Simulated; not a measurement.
# CsReAs4: from a guess to a relaxed structure

Aim: relax a trial structure of CsReAs4 and see where it ends.

Program: an electronic-structure code. Level of theory: DFT PBE, scalar-relativistic, plane waves, PAW. These are calculated values, not measurements.

## Step 1: The structure to begin with

Symmetry: P-6m2, No. 187, hexagonal system. Conventional cell: a = 6.363 Å, b = 6.363 Å, c = 4.797 Å, α = 90.00°, β = 90.00°, γ = 120.00°. Cs (site symmetry -6m2) is surrounded by 3 Re at 3.67 Å and 15 As at 3.67 to 3.98 Å. Around Re (site symmetry -6m2) lie 6 As at 2.99 Å. As (site symmetry -6m2) is surrounded by 6 As at 3.06 Å and 3 Cs at 3.67 Å and 3 Re at 3.67 Å. 

As a file:

```cif
data_structure
_symmetry_space_group_name_H-M 'P 1'
_symmetry_Int_Tables_number 1
_cell_length_a 6.3631
_cell_length_b 6.3631
_cell_length_c 4.7968
_cell_angle_alpha 90.000
_cell_angle_beta 90.000
_cell_angle_gamma 120.000
_cell_volume 168.20
loop_
_atom_site_label
_atom_site_type_symbol
_atom_site_fract_x
_atom_site_fract_y
_atom_site_fract_z
_atom_site_occupancy
Cs1 Cs 0.00000 0.00000 0.00000 1
Re1 Re 0.33333 0.66667 0.00000 1
As1 As 0.66667 0.33333 0.00000 1
As2 As 0.01017 0.50508 0.50000 1
As3 As 0.49492 0.50508 0.50000 1
As4 As 0.49492 0.98984 0.50000 1
```

Recipe of the guess: species swapped into a database cell of SmBeCu4 (P-6m2, No. 187), with Cs on the Sm sites, Re on the Be sites and As on the Cu sites. The dimensions are guesses.

## Step 2: Probe: one point on a coarse mesh

Contents of input.yaml:

```yaml
crystal:
  lattice:
    - [6.36311616, 0.0, 0.0]
    - [-3.18155808, 5.51062025, 0.0]
    - [0.0, 0.0, 4.79683698]
  atoms:
    - { symbol: Cs, position: [0.0, 0.0, 0.0] }
    - { symbol: Re, position: [0.33333333, 0.66666667, 0.0] }
    - { symbol: As, position: [0.66666667, 0.33333333, 0.0] }
    - { symbol: As, position: [0.010165, 0.5050825, 0.5] }
    - { symbol: As, position: [0.4949175, 0.5050825, 0.5] }
    - { symbol: As, position: [0.4949175, 0.989835, 0.5] }
basis:
  ecutwfc: 420
kpoints:
  mp_grid: { grid: [3, 3, 4] }
hamiltonian:
  xc: pbe
scf:
  occupations: { method: gaussian, width: 0.1 }
  lower_state_search: "off"
output:
  forces: true
  stress: true
  eigenvalues: true
```

On the command line:

```bash
dft run input.yaml --threads 1 --pin off --max-ram 2560MiB --backend cpu --events-out ev --progress --plain --runs-dir out
```

Output (excerpt; [...] marks lines left out):

```text
[...]
SCF converged after 9 iterations
Free energy (F): -35958.380043 eV
[...]
E sigma→0 (E₀):  -35958.351070 eV
Entropy (-TS):   -0.057946 eV (-9.658 meV/atom)
Fermi energy:    8.456512 eV
[...]
--- Forces (eV/Å), atoms counted from 1 ---
  atom   1  Cs     0.00000000    -0.00000000     0.00000000
  atom   2  Re    -0.00000000     0.00000000     0.00000000
  atom   3  As     0.00000000     0.00000000     0.00000000
  atom   4  As     1.04134278     0.60121953     0.00000000
  atom   5  As    -1.04134278     0.60121953     0.00000000
  atom   6  As    -0.00000000    -1.20243907     0.00000000
[...]
--- Stress (GPa, compression-positive) ---
       -6.690847      -0.000000       0.000000
       -0.000000      -6.690847       0.000000
        0.000000       0.000000     -14.759508
  P = ⅓ Tr σ = -9.3804 GPa (-93.804 kbar)
--- Band table (eV; the first three rows and the last of 9) ---
[...]
```

Wall time 5.9 s (1 thread of Arm Neoverse V2, shared host); peak memory 0.41 GiB.

The probe gives pressure -9.4 GPa, largest force 1.20 eV/Å, gap on this mesh none (metal). A guess like this is first relaxed loosely on the coarse mesh.

[end of part 1 of 4]
